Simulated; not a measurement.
# C2H6FMgN: a spread of methods and bases, part 2 of 2

Gaussian basis; the settings change from run to run. Earlier steps stand in the parts before.

## Step 6: PBE-QIDH/def2-mTZVPP

Contents of in.yaml:

```yaml
crystal:
  periodic: [false, false, false]
  atoms:
    - {symbol: C, position_ang: [-1.025951, -0.508699, 0.665732]}
    - {symbol: N, position_ang: [-0.039018, 0.153046, -0.147147]}
    - {symbol: C, position_ang: [1.276976, -0.358629, 0.134144]}
    - {symbol: Mg, position_ang: [-0.416907, 1.508245, -1.404432]}
    - {symbol: F, position_ang: [-0.767890, 2.767820, -2.574333]}
    - {symbol: H, position_ang: [-0.841672, -0.368323, 1.744447]}
    - {symbol: H, position_ang: [-1.048980, -1.597797, 0.490871]}
    - {symbol: H, position_ang: [-2.035434, -0.132991, 0.464074]}
    - {symbol: H, position_ang: [1.566393, -0.211363, 1.188580]}
    - {symbol: H, position_ang: [2.042291, 0.132710, -0.477231]}
    - {symbol: H, position_ang: [1.355389, -1.441120, -0.064107]}
basis:
  gaussian: {orbitals: def2-mTZVPP}
hamiltonian: {xc: {name: PBE-QIDH}}
```

The run is started by

```
> dft run in.yaml --threads 4 --pin off --events-out ev --progress --plain --max-ram 10444MiB
```

The log of the run:

```text
Functional definition: PBE-QIDH
  name "PBE-QIDH"
  cite "Brémond, Sancho-García, Pérez-Jiménez & Adamo, J. Chem. Phys. 141, 031101 (2014) doi:10.1063/1.4890314"
  cite "Perdew, Burke & Ernzerhof, Phys. Rev. Lett. 77, 3865 (1996) doi:10.1103/PhysRevLett.77.3865"
  parameter a = 3^(-1/3)
  parameter c = 1/3
  exchange = (1 - a)*pbe_x + a*exact_x
  correlation = (1 - c)*pbe_c + c*(mp2_os + mp2_ss)
1211 factors; integrals over basis functions are off by at most 1.3e-3 eV
mean field evaluation 1: about -11798.8603 eV, gradient 5.8e1 eV
mean field evaluation 2: about -11798.9059 eV, gradient 5.8e1 eV
mean field evaluation 4: about -11805.2469 eV, gradient 3.5e0 eV
mean field evaluation 8: about -11805.2836 eV, gradient 3.4e-1 eV
mean field evaluation 16: about -11805.2839 eV, gradient 5.5e-5 eV
mean field -11805.28387602 eV, -433.8361805348 hartree, gradient 3.0e-6 eV, S^2 0.000000; 0 other end points of the search recorded, 0 dependent functions left out
5 core orbitals not correlated: weight in the atoms' cores, before any rotation towards them, 1.000 or more for the frozen orbitals, at most 0.000 for the correlated occupied ones
reference -11805.28388777 eV, -433.8361809666 hartree; 18, 18 occupied and 107, 107 virtual orbitals, 1211 factors
second order -24.88443519 eV of doubles, -0.00000000 eV of singles
Total energy: -11813.57869950 eV, -434.1410096752 hartree
```

Run time: 2.2 s. Hardware: 4 threads of Intel Xeon Platinum 8488C, shared host.

## Step 7: wB97X/aug-cc-pVTZ

This run has relativity set to scalar, high accuracy, the search for lower states set to off.

Changes to in.yaml since step 6:

```diff
@@ -15,3 +15,5 @@
 basis:
-  gaussian: {orbitals: def2-mTZVPP}
-hamiltonian: {xc: {name: PBE-QIDH}}
+  gaussian: {orbitals: aug-cc-pVTZ}
+hamiltonian: {xc: {name: wB97X}, pseudopotentials: {relativity: scalar}}
+accuracy: high
+scf: {lower_state_search: off}
```

Same command.

The log of the run:

```text
Functional definition: wB97X
  name "wB97X"
  cite "Chai & Head-Gordon, J. Chem. Phys. 128, 084106 (2008) doi:10.1063/1.2834918"
  cite "Becke, J. Chem. Phys. 107, 8554 (1997) doi:10.1063/1.475007"
  parameter omega = 0.3/bohr
  parameter cx = 0.157706
  parameter cx1 = 0.726479
  parameter cx2 = 1.04760
  parameter cx3 = -5.70635
  parameter cx4 = 13.2794
  parameter css1 = -4.33879
  parameter css2 = 18.2308
  parameter css3 = -31.7430
  parameter css4 = 17.2901
  parameter cos1 = 2.37031
  parameter cos2 = -11.3995
  parameter cos3 = 6.58405
  parameter cos4 = -3.78132
  # The coefficients of nought are those of the uniform gas.
  exchange = spin_sum(e_x_unif_sr(omega)*poly(b97_u_x, 1 - cx, cx1, cx2, cx3, cx4)) + cx*exact_x_sr(omega)
      + exact_x_lr(omega)
  correlation = spin_sum(e_c_pw_same_spin*poly(b97_u_same, 1, css1, css2, css3, css4))
      + integral(e_c_pw_opposite_spin*poly(b97_u_opposite, 1, cos1, cos2, cos3, cos4))
these checks for a lower state are left out or cut short: stability, starts, cluster_reference, orbital_swaps, neighbouring_geometries, increment
5538 factors; integrals over basis functions are off by at most 3.8e-9 eV
841 factors; integrals over basis functions are off by at most 2.2e-9 eV
mean field evaluation 1: about -11827.8768 eV, gradient 6.9e1 eV
mean field evaluation 2: about -11826.1975 eV, gradient 8.1e1 eV
mean field evaluation 4: about -11837.1990 eV, gradient 2.5e0 eV
mean field evaluation 8: about -11837.3592 eV, gradient 3.4e-1 eV
mean field evaluation 16: about -11837.3595 eV, gradient 8.4e-5 eV
mean field -11837.35954756 eV, -435.0149397224 hartree, gradient 8.7e-8 eV, S^2 0.000000; 0 other end points of the search recorded, 0 dependent functions left out
reference -11837.35954119 eV, -435.0149394884 hartree; 23, 23 occupied and 349, 349 virtual orbitals, 5538 factors
Total energy: -11837.35954119 eV, -435.0149394884 hartree
Relativity: scalar
Checks for a lower state left out: stability, starts, cluster_reference, orbital_swaps, neighbouring_geometries, increment
```

Run time: 40 s. Hardware: 4 threads of Intel Xeon Platinum 8488C, shared host; peak memory 5.2 GiB.

## Step 8: B97/def2-SVP

Set apart from the defaults: atoms shaken by 0.03 Å.

Contents of in.yaml:

```yaml
crystal:
  periodic: [false, false, false]
  atoms:
    - {symbol: C, position_ang: [-1.027658, -0.489011, 0.676223]}
    - {symbol: N, position_ang: [-0.036975, 0.214746, -0.190581]}
    - {symbol: C, position_ang: [1.324376, -0.387350, 0.134604]}
    - {symbol: Mg, position_ang: [-0.416907, 1.527216, -1.396977]}
    - {symbol: F, position_ang: [-0.793379, 2.768391, -2.554599]}
    - {symbol: H, position_ang: [-0.851033, -0.360474, 1.743689]}
    - {symbol: H, position_ang: [-1.032756, -1.577685, 0.554306]}
    - {symbol: H, position_ang: [-2.029136, -0.175340, 0.430974]}
    - {symbol: H, position_ang: [1.569478, -0.161248, 1.199620]}
    - {symbol: H, position_ang: [2.055442, 0.145789, -0.500746]}
    - {symbol: H, position_ang: [1.390191, -1.447478, -0.107114]}
basis:
  gaussian: {orbitals: def2-SVP}
hamiltonian: {xc: {name: B97}}
output: {forces: true}
```

Same command.

The log of the run:

```text
Functional definition: B97
  name "B97"
  cite "Becke, J. Chem. Phys. 107, 8554 (1997) doi:10.1063/1.475007"
  parameter cx = 0.1943
  parameter cx0 = 0.8094
  parameter cx1 = 0.5073
  parameter cx2 = 0.7481
  parameter css0 = 0.1737
  parameter css1 = 2.3487
  parameter css2 = -2.4868
  parameter cos0 = 0.9454
  parameter cos1 = 0.7471
  parameter cos2 = -4.5961
  exchange = spin_sum(e_x_unif_s*poly(b97_u_x, cx0, cx1, cx2)) + cx*exact_x
  correlation = spin_sum(e_c_pw_same_spin*poly(b97_u_same, css0, css1, css2))
      + integral(e_c_pw_opposite_spin*poly(b97_u_opposite, cos0, cos1, cos2))
1021 factors; integrals over basis functions are off by at most 1.5e-3 eV
mean field evaluation 1: about -11804.2264 eV, gradient 6.9e1 eV
mean field evaluation 2: about -11773.5395 eV, gradient 1.3e2 eV
mean field evaluation 4: about -11814.7953 eV, gradient 8.6e0 eV
mean field evaluation 8: about -11815.1508 eV, gradient 1.1e0 eV
mean field evaluation 16: about -11815.1538 eV, gradient 8.7e-5 eV
mean field -11815.15379812 eV, -434.1988934819 hartree, gradient 8.4e-6 eV, S^2 0.000000; 0 other end points of the search recorded, 0 dependent functions left out
the calculation of the forces begins
reference -11815.15383155 eV, -434.1988947106 hartree; 23, 23 occupied and 81, 81 virtual orbitals, 1021 factors
Total energy: -11815.15383155 eV, -434.1988947106 hartree
Atom 0 at    -1.027658    -0.489011     0.676223 Å, force     0.963573     0.447678    -1.086692 eV/Å
Atom 1 at    -0.036975     0.214746    -0.190581 Å, force     0.974678    -2.982810     2.380271 eV/Å
Atom 2 at     1.324376    -0.387350     0.134604 Å, force    -1.340910     2.327067    -0.610807 eV/Å
Atom 3 at    -0.416907     1.527216    -1.396977 Å, force    -0.125831     0.500471    -0.478965 eV/Å
Atom 4 at    -0.793379     2.768391    -2.554599 Å, force    -0.162872     0.557953    -0.510364 eV/Å
Atom 5 at    -0.851033    -0.360474     1.743689 Å, force     0.111577     0.464139     0.667853 eV/Å
Atom 6 at    -1.032756    -1.577685     0.554306 Å, force     0.184237    -0.537990    -0.387538 eV/Å
Atom 7 at    -2.029136    -0.175340     0.430974 Å, force    -0.948145     0.413901    -0.005944 eV/Å
Atom 8 at     1.569478    -0.161248     1.199620 Å, force     0.113944    -0.433914    -0.240569 eV/Å
Atom 9 at     2.055442     0.145789    -0.500746 Å, force     0.292863    -0.155421     0.138468 eV/Å
Atom 10 at     1.390191    -1.447478    -0.107114 Å, force    -0.063115    -0.601076     0.134287 eV/Å
Dipole moment:     0.108939    -0.315269     0.292871 e Å
```

Run time: 3 s. Hardware: 4 threads of Intel Xeon Platinum 8488C, shared host.

Largest force 3.939 eV/Å, dipole 2.13 D.

## Step 9: revPBE/6-31G*

Options: charge +1, multiplicity 2, coordinates scaled by 1.05, D4 dispersion.

Contents of in.yaml:

```yaml
crystal:
  periodic: [false, false, false]
  atoms:
    - {symbol: C, position_ang: [-1.077248, -0.534134, 0.699019]}
    - {symbol: N, position_ang: [-0.040969, 0.160699, -0.154504]}
    - {symbol: C, position_ang: [1.340825, -0.376560, 0.140851]}
    - {symbol: Mg, position_ang: [-0.437752, 1.583657, -1.474653]}
    - {symbol: F, position_ang: [-0.806284, 2.906211, -2.703050]}
    - {symbol: H, position_ang: [-0.883756, -0.386739, 1.831669]}
    - {symbol: H, position_ang: [-1.101429, -1.677687, 0.515415]}
    - {symbol: H, position_ang: [-2.137205, -0.139640, 0.487278]}
    - {symbol: H, position_ang: [1.644713, -0.221931, 1.248009]}
    - {symbol: H, position_ang: [2.144406, 0.139346, -0.501092]}
    - {symbol: H, position_ang: [1.423159, -1.513176, -0.067312]}
basis:
  gaussian: {orbitals: "6-31G*"}
total_charge: 1
magnetization: {spin_polarized: true, initial_magnetization: 1}
hamiltonian: {xc: {name: revPBE}, dispersion: d4}
output: {forces: true}
```

The command is unchanged.

The log of the run:

```text
Functional definition: revPBE
  name "revPBE"
  cite "Zhang & Yang, Phys. Rev. Lett. 80, 890 (1998) doi:10.1103/PhysRevLett.80.890"
  cite "Perdew, Burke & Ernzerhof, Phys. Rev. Lett. 77, 3865 (1996) doi:10.1103/PhysRevLett.77.3865"
  parameter kappa = 1.245
  parameter beta = 0.06672455060314922
  exchange = pbe_x(kappa = kappa, mu = beta*pi^2/3)
  correlation = pbe_c(beta = beta)
1116 factors; their error is unknown
mean field evaluation 1: about -11795.3487 eV, gradient 6.7e1 eV
mean field evaluation 2: about -11553.0744 eV, gradient 1.7e2 eV
mean field evaluation 4: about -11812.0827 eV, gradient 1.6e1 eV
mean field evaluation 8: about -11813.4000 eV, gradient 2.3e-1 eV
mean field evaluation 16: about -11813.3109 eV, gradient 2.5e-3 eV
mean field evaluation 32: about -11809.8098 eV, gradient 3.5e0 eV
mean field -11813.31086946 eV, -434.1311671029 hartree, gradient 3.7e-5 eV, S^2 0.753342; 5 other end points of the search recorded, 0 dependent functions left out
the calculation of the forces begins
reference -11813.31093788 eV, -434.1311696175 hartree; 23, 22 occupied and 68, 69 virtual orbitals, 1116 factors
Total energy: -11813.81966838 eV, -434.1498651185 hartree
Atom 0 at    -1.077248    -0.534134     0.699019 Å, force    -0.803732     0.023897     0.101995 eV/Å
Atom 1 at    -0.040969     0.160699    -0.154504 Å, force     0.691492    -2.460438     2.300908 eV/Å
Atom 2 at     1.340825    -0.376560     0.140851 Å, force     0.757886     0.125311    -0.258282 eV/Å
Atom 3 at    -0.437752     1.583657    -1.474653 Å, force    -0.578289     2.071805    -1.925645 eV/Å
Atom 4 at    -0.806284     2.906211    -2.703050 Å, force     0.377814    -1.355540     1.259308 eV/Å
Atom 5 at    -0.883756    -0.386739     1.831669 Å, force     0.060222    -0.108531    -1.412169 eV/Å
Atom 6 at    -1.101429    -1.677687     0.515415 Å, force     0.309751     1.379277     0.106518 eV/Å
Atom 7 at    -2.137205    -0.139640     0.487278 Å, force     1.332690    -0.347804     0.122044 eV/Å
Atom 8 at     1.644713    -0.221931     1.248009 Å, force    -0.656794    -0.155285    -1.246630 eV/Å
Atom 9 at     2.144406     0.139346    -0.501092 Å, force    -1.091529    -0.505766     0.681725 eV/Å
Atom 10 at     1.423159    -1.513176    -0.067312 Å, force    -0.399511     1.333073     0.270227 eV/Å
Dipole moment:     0.262860    -0.941933     0.876277 e Å
```

Wall time 2.7 s (4 threads of Intel Xeon Platinum 8488C, shared host).

Largest force 3.439 eV/Å, ⟨S²⟩ 0.753.

## Step 10: The runs in one table

```tsv
level	charge	multiplicity	geometry	functions	energy (eV)	time
B97M-V/def2-mTZVPP	0	1	relaxed	130	-11824.556	24 s
r2SCAN50/def2-mTZVPP	0	1	shaken, point charge	130	-11819.349	1.1 s
r2SCAN50/def2-SVPD	0	3	shaken	152	-11807.625	4.2 s
PBE/cc-pVDZ	0	3	shaken	104	-11811.254	3.3 s
PBE-QIDH/def2-mTZVPP	0	1	relaxed	130	-11813.579	2.2 s
wB97X/aug-cc-pVTZ	0	1	relaxed	372	-11837.360	40 s
B97/def2-SVP	0	1	shaken	104	-11815.154	3 s
revPBE/6-31G*	1	2	scaled	91	-11813.820	2.7 s
```

## Step 11: Summary of results

What follows sums up all 2 parts.

```
                                         quantity                        value
                                             runs                            8
                                         quickest  r2SCAN50/def2-mTZVPP, 1.1 s
                                          slowest      wB97X/aug-cc-pVTZ, 40 s
spread of total energies, same state and geometry                      23.8 eV
```

What this shows: Run time spans a factor of 38, from r2SCAN50/def2-mTZVPP to wB97X/aug-cc-pVTZ. The jobs differ in tasks and options as well as level. Total energies at one charge and spin differ by 24 eV between levels, so only differences within one level mean anything. Some of these runs are scalar-relativistic and others not, which shifts the totals of all-electron atoms past neon by several eV an atom and more; core potentials, where a basis has them, take the core out of the total altogether.
